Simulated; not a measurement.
# C2H4GeN radical: Born-Oppenheimer dynamics

Aim: follow C2H4GeN radical for 30 steps with a Nosé-Hoover thermostat (300 K) and see how far bonds stretch and how energy moves between motion and potential.

Program: an electronic-structure code, Gaussian basis. Level of theory: revPBE/6-31G* with D3(BJ) dispersion. These are calculated values, not measurements.

## 1. The geometry

The structure was relaxed beforehand with PBE0-D4 in a triple-zeta def2 set.

SMILES `[CH3][GeH][C]#N`, 8 atoms, charge 0, spin multiplicity 2.

Atoms are counted from 1 here; the program's logs count them from 0.

Bond lengths: C1–Ge2 1.950 Å, C1–H5 1.089 Å, C1–H6 1.089 Å, C1–H7 1.092 Å, Ge2–C3 1.923 Å, Ge2–H8 1.540 Å, C3–N4 1.154 Å. Angles: Ge2–C1–H5 109.8°, Ge2–C1–H6 109.9°, Ge2–C1–H7 109.0°, H5–C1–H6 109.5°, H5–C1–H7 109.4°, H6–C1–H7 109.2°, C1–Ge2–C3 108.4°, C1–Ge2–H8 114.9°, C3–Ge2–H8 106.7°, Ge2–C3–N4 175.6°.

## 2. The run

Input file in.yaml:

```yaml
crystal:
  periodic: [false, false, false]
  atoms:
    - {symbol: C, position_ang: [-0.712256, 0.924824, -0.377485]}
    - {symbol: Ge, position_ang: [-0.106764, -0.452545, 0.863111]}
    - {symbol: C, position_ang: [1.645742, -1.029368, 0.322460]}
    - {symbol: N, position_ang: [2.730593, -1.326082, 0.062452]}
    - {symbol: H, position_ang: [-1.703333, 1.272620, -0.088174]}
    - {symbol: H, position_ang: [-0.016702, 1.762857, -0.368748]}
    - {symbol: H, position_ang: [-0.754771, 0.503518, -1.384014]}
    - {symbol: H, position_ang: [-0.990210, -1.713125, 0.914699]}
basis:
  gaussian: {orbitals: "6-31G*"}
magnetization: {spin_polarized: false, initial_magnetization: 1}
hamiltonian: {xc: {name: revPBE}, dispersion: d3bj}
md: {timestep: 2 fs, n_steps: 30, ensemble: nvt_nose_hoover, temperature: 300, initial_velocities: maxwell_boltzmann, seed: 589}
```

The run is started by

```console
$ dft run in.yaml --threads 4 --pin off --events-out ev --progress --plain --max-ram 10444MiB
```

The log of the run:

```text
Functional definition: revPBE
  name "revPBE"
  cite "Zhang & Yang, Phys. Rev. Lett. 80, 890 (1998) doi:10.1103/PhysRevLett.80.890"
  cite "Perdew, Burke & Ernzerhof, Phys. Rev. Lett. 77, 3865 (1996) doi:10.1103/PhysRevLett.77.3865"
  parameter kappa = 1.245
  parameter beta = 0.06672455060314922
  exchange = pbe_x(kappa = kappa, mu = beta*pi^2/3)
  correlation = pbe_c(beta = beta)
1041 factors; their error is unknown
mean field evaluation 1: about -60123.1482 eV, gradient 6.5e1 eV
mean field evaluation 2: about -60066.4329 eV, gradient 1.4e2 eV
mean field evaluation 4: about -60132.3387 eV, gradient 1.4e1 eV
mean field evaluation 8: about -60133.0722 eV, gradient 4.0e-1 eV
mean field evaluation 16: about -60133.0269 eV, gradient 1.4e-3 eV
mean field evaluation 32: about -60106.9575 eV, gradient 5.4e1 eV
mean field -60133.02689702 eV, -2209.8479788361 hartree, gradient 1.5e-5 eV, S^2 0.750000; 1 other end points of the search recorded, 0 dependent functions left out
the calculation of the forces begins
reference -60133.02693940 eV, -2209.8479803934 hartree; 28, 27 occupied and 60, 61 virtual orbitals, 1041 factors
md step     0: t =     0.00 fs  T =   300.0 K  F+E_penalty+E_count = -60133.40526410 eV  E_kin = 0.232668 eV  conserved = -60133.17259610 eV  (57 SCF iters)
these checks for a lower state are left out or cut short: starts, cluster_reference, orbital_swaps, neighbouring_geometries, increment
1041 factors; their error is unknown
mean field -60132.95630691 eV, -2209.8453846971 hartree, gradient 1.5e-5 eV, S^2 0.750000; 0 other end points of the search recorded, 0 dependent functions left out
the calculation of the forces begins
reference -60132.95634924 eV, -2209.8453862527 hartree; 28, 27 occupied and 60, 61 virtual orbitals, 1041 factors
md step     1: t =     2.00 fs  T =   231.0 K  F+E_penalty+E_count = -60133.33552362 eV  E_kin = 0.179156 eV  conserved = -60133.15637203 eV  (32 SCF iters, 3 dispersion substeps)
these checks for a lower state are left out or cut short: starts, cluster_reference, orbital_swaps, neighbouring_geometries, increment
1041 factors; their error is unknown
mean field -60132.99546952 eV, -2209.8468238964 hartree, gradient 1.6e-5 eV, S^2 0.750000; 0 other end points of the search recorded, 0 dependent functions left out
the calculation of the forces begins
reference -60132.99551155 eV, -2209.8468254411 hartree; 28, 27 occupied and 60, 61 virtual orbitals, 1041 factors
md step     2: t =     4.00 fs  T =   256.4 K  F+E_penalty+E_count = -60133.37498805 eV  E_kin = 0.198849 eV  conserved = -60133.17617709 eV  (31 SCF iters, 3 dispersion substeps)
[... from here on, the SCF cycles and remarks between the steps are left out ...]
md step     3: t =     6.00 fs  T =   192.9 K  F+E_penalty+E_count = -60133.31680250 eV  E_kin = 0.149619 eV  conserved = -60133.16727644 eV  (31 SCF iters, 3 dispersion substeps)
md step     4: t =     8.00 fs  T =   119.0 K  F+E_penalty+E_count = -60133.25045881 eV  E_kin = 0.092303 eV  conserved = -60133.15831968 eV  (30 SCF iters, 3 dispersion substeps)
md step     5: t =    10.00 fs  T =   154.6 K  F+E_penalty+E_count = -60133.29121166 eV  E_kin = 0.119873 eV  conserved = -60133.17161627 eV  (32 SCF iters, 3 dispersion substeps)
md step     6: t =    12.00 fs  T =   167.2 K  F+E_penalty+E_count = -60133.29328396 eV  E_kin = 0.129701 eV  conserved = -60133.16404238 eV  (31 SCF iters, 3 dispersion substeps)
md step     7: t =    14.00 fs  T =   171.2 K  F+E_penalty+E_count = -60133.30523808 eV  E_kin = 0.132764 eV  conserved = -60133.17317252 eV  (31 SCF iters, 3 dispersion substeps)
md step     8: t =    16.00 fs  T =   136.2 K  F+E_penalty+E_count = -60133.26604528 eV  E_kin = 0.105624 eV  conserved = -60133.16137808 eV  (32 SCF iters, 3 dispersion substeps)
md step     9: t =    18.00 fs  T =   175.1 K  F+E_penalty+E_count = -60133.29852406 eV  E_kin = 0.135780 eV  conserved = -60133.16401655 eV  (33 SCF iters, 3 dispersion substeps)
md step    10: t =    20.00 fs  T =   243.9 K  F+E_penalty+E_count = -60133.36561239 eV  E_kin = 0.189170 eV  conserved = -60133.17819228 eV  (31 SCF iters, 3 dispersion substeps)
md step    11: t =    22.00 fs  T =   191.3 K  F+E_penalty+E_count = -60133.30324509 eV  E_kin = 0.148360 eV  conserved = -60133.15716280 eV  (31 SCF iters, 3 dispersion substeps)
md step    12: t =    24.00 fs  T =   225.2 K  F+E_penalty+E_count = -60133.34179070 eV  E_kin = 0.174670 eV  conserved = -60133.16995066 eV  (33 SCF iters, 3 dispersion substeps)
md step    13: t =    26.00 fs  T =   263.1 K  F+E_penalty+E_count = -60133.37146784 eV  E_kin = 0.204047 eV  conserved = -60133.17093696 eV  (33 SCF iters, 3 dispersion substeps)
md step    14: t =    28.00 fs  T =   235.7 K  F+E_penalty+E_count = -60133.34362434 eV  E_kin = 0.182818 eV  conserved = -60133.16504999 eV  (31 SCF iters, 3 dispersion substeps)
md step    15: t =    30.00 fs  T =   219.2 K  F+E_penalty+E_count = -60133.33568995 eV  E_kin = 0.170015 eV  conserved = -60133.17061557 eV  (31 SCF iters, 3 dispersion substeps)
md step    16: t =    32.00 fs  T =   186.0 K  F+E_penalty+E_count = -60133.29797029 eV  E_kin = 0.144259 eV  conserved = -60133.15931106 eV  (31 SCF iters, 3 dispersion substeps)
md step    17: t =    34.00 fs  T =   233.4 K  F+E_penalty+E_count = -60133.34958099 eV  E_kin = 0.181048 eV  conserved = -60133.17486491 eV  (33 SCF iters, 3 dispersion substeps)
md step    18: t =    36.00 fs  T =   210.6 K  F+E_penalty+E_count = -60133.32633404 eV  E_kin = 0.163360 eV  conserved = -60133.17012009 eV  (31 SCF iters, 3 dispersion substeps)
md step    19: t =    38.00 fs  T =   140.7 K  F+E_penalty+E_count = -60133.25910838 eV  E_kin = 0.109119 eV  conserved = -60133.15781750 eV  (32 SCF iters, 3 dispersion substeps)
md step    20: t =    40.00 fs  T =   185.3 K  F+E_penalty+E_count = -60133.30760017 eV  E_kin = 0.143732 eV  conserved = -60133.17238531 eV  (32 SCF iters, 3 dispersion substeps)
md step    21: t =    42.00 fs  T =   171.8 K  F+E_penalty+E_count = -60133.29230134 eV  E_kin = 0.133270 eV  conserved = -60133.16835294 eV  (32 SCF iters, 3 dispersion substeps)
md step    22: t =    44.00 fs  T =   129.9 K  F+E_penalty+E_count = -60133.25834141 eV  E_kin = 0.100739 eV  conserved = -60133.16764834 eV  (31 SCF iters, 3 dispersion substeps)
md step    23: t =    46.00 fs  T =   102.4 K  F+E_penalty+E_count = -60133.23500039 eV  E_kin = 0.079419 eV  conserved = -60133.16623016 eV  (32 SCF iters, 3 dispersion substeps)
md step    24: t =    48.00 fs  T =    99.3 K  F+E_penalty+E_count = -60133.22759979 eV  E_kin = 0.077035 eV  conserved = -60133.16178312 eV  (33 SCF iters, 3 dispersion substeps)
md step    25: t =    50.00 fs  T =   159.2 K  F+E_penalty+E_count = -60133.28584255 eV  E_kin = 0.123490 eV  conserved = -60133.17436211 eV  (33 SCF iters, 3 dispersion substeps)
md step    26: t =    52.00 fs  T =   127.5 K  F+E_penalty+E_count = -60133.25019391 eV  E_kin = 0.098852 eV  conserved = -60133.16427710 eV  (31 SCF iters, 3 dispersion substeps)
md step    27: t =    54.00 fs  T =   137.0 K  F+E_penalty+E_count = -60133.25562743 eV  E_kin = 0.106283 eV  conserved = -60133.16318995 eV  (32 SCF iters, 3 dispersion substeps)
md step    28: t =    56.00 fs  T =   205.3 K  F+E_penalty+E_count = -60133.31710584 eV  E_kin = 0.159258 eV  conserved = -60133.17293844 eV  (33 SCF iters, 3 dispersion substeps)
md step    29: t =    58.00 fs  T =   193.2 K  F+E_penalty+E_count = -60133.29832709 eV  E_kin = 0.149839 eV  conserved = -60133.16508118 eV  (33 SCF iters, 3 dispersion substeps)
these checks for a lower state are left out or cut short: starts, cluster_reference, orbital_swaps, neighbouring_geometries, increment
1041 factors; their error is unknown
mean field -60132.93328599 eV, -2209.8445386940 hartree, gradient 2.5e-5 eV, S^2 0.750000; 0 other end points of the search recorded, 0 dependent functions left out
the calculation of the forces begins
reference -60132.93332848 eV, -2209.8445402554 hartree; 28, 27 occupied and 60, 61 virtual orbitals, 1041 factors
1041 factors; their error is unknown
mean field evaluation 256: about -60132.9750 eV, gradient 1.1e0 eV
mean field evaluation 288: about -60079.7817 eV, gradient 7.8e1 eV
mean field -60132.93328599 eV, -2209.8445386940 hartree, gradient 2.6e-5 eV, S^2 0.750000; 2 other end points of the search recorded, 0 dependent functions left out
the calculation of the forces begins
reference -60132.93332848 eV, -2209.8445402554 hartree; 28, 27 occupied and 60, 61 virtual orbitals, 1041 factors
md step    30: t =    60.00 fs  T =   190.0 K  F+E_penalty+E_count = -60133.29632616 eV  E_kin = 0.147350 eV  conserved = -60133.16707033 eV  (67 SCF iters, 3 dispersion substeps)
Total energy: -60133.29636865 eV, -2209.8578817355 hartree
Atom 0 at    -0.908952     0.946633    -0.302968 Å, force    -0.881327     0.779300    -0.709109 eV/Å
Atom 1 at    -0.096209    -0.422253     0.832785 Å, force     0.823718    -0.862017     0.271216 eV/Å
Atom 2 at     1.736754    -1.075277     0.292239 Å, force    -3.329694     1.337632     0.500499 eV/Å
Atom 3 at     2.817598    -1.473181     0.156958 Å, force     2.336047    -0.838463    -0.363799 eV/Å
Atom 4 at    -2.001494     1.101317    -0.061174 Å, force     0.763550    -0.410744     0.035176 eV/Å
Atom 5 at    -0.429811     1.927783    -0.121453 Å, force     0.124705    -0.217258    -0.054096 eV/Å
Atom 6 at    -0.847893     0.720740    -1.395088 Å, force     0.124284    -0.046397     0.440787 eV/Å
Atom 7 at    -0.896039    -1.775373     0.995554 Å, force     0.038718     0.257948    -0.120675 eV/Å
Dipole moment:    -0.850938     0.452956    -0.022029 e Å
```

Wall time 27 s (4 threads of AMD EPYC 7B13, shared host).

## 3. Frames and traces

Every 2 steps, with energies from the start:

```csv
time (fs),T (K),potential (meV),conserved (meV),Ge2–C3 (Å)
0.0,300,0.0,0.00,1.923
4.0,256,30.3,-3.58,1.890
8.0,119,154.8,14.28,1.850
12.0,167,112.0,8.55,1.857
16.0,136,139.2,11.22,1.878
20.0,244,39.7,-5.60,1.869
24.0,225,63.5,2.64,1.878
28.0,236,61.6,7.55,1.928
32.0,186,107.3,13.28,1.964
36.0,211,78.9,2.48,1.968
40.0,185,97.7,0.21,1.991
44.0,130,146.9,4.95,2.033
48.0,99,177.7,10.81,2.041
52.0,127,155.1,8.32,2.016
56.0,205,88.2,-0.34,2.012
60.0,190,108.9,5.53,2.020
```

Positions (Å) and forces (eV/Å) at 60.0 fs:

```xyz
8

C    -0.909    0.947   -0.303   -0.881    0.779   -0.709
Ge   -0.096   -0.422    0.833    0.824   -0.862    0.271
C     1.737   -1.075    0.292   -3.330    1.338    0.500
N     2.818   -1.473    0.157    2.336   -0.838   -0.364
H    -2.001    1.101   -0.061    0.764   -0.411    0.035
H    -0.430    1.928   -0.121    0.125   -0.217   -0.054
H    -0.848    0.721   -1.395    0.124   -0.046    0.441
H    -0.896   -1.775    0.996    0.039    0.258   -0.121
```

## 4. Results

| quantity | value |
| --- | --- |
| length | 30 steps of 2.0 fs |
| temperature, first and last frame | 300, 190 K |
| temperature, second half | mean 168 K, from 99 to 233 K |
| swing of the potential | 178 meV |
| largest change of the conserved energy | 16.22 meV |
| range of Ge2–C3 | 1.848 to 2.044 Å |

What this shows: The temperature starts at 300 K and ranges from 99 to 300 K; in so small a system it swings widely. The conserved energy moves by 16.22 meV, 9.1 % of the potential's swing: the step is long for the fastest motion. Ge2–C3 swings most, by 0.20 Å; no bond breaks. A run of 60 fs gives no averages.
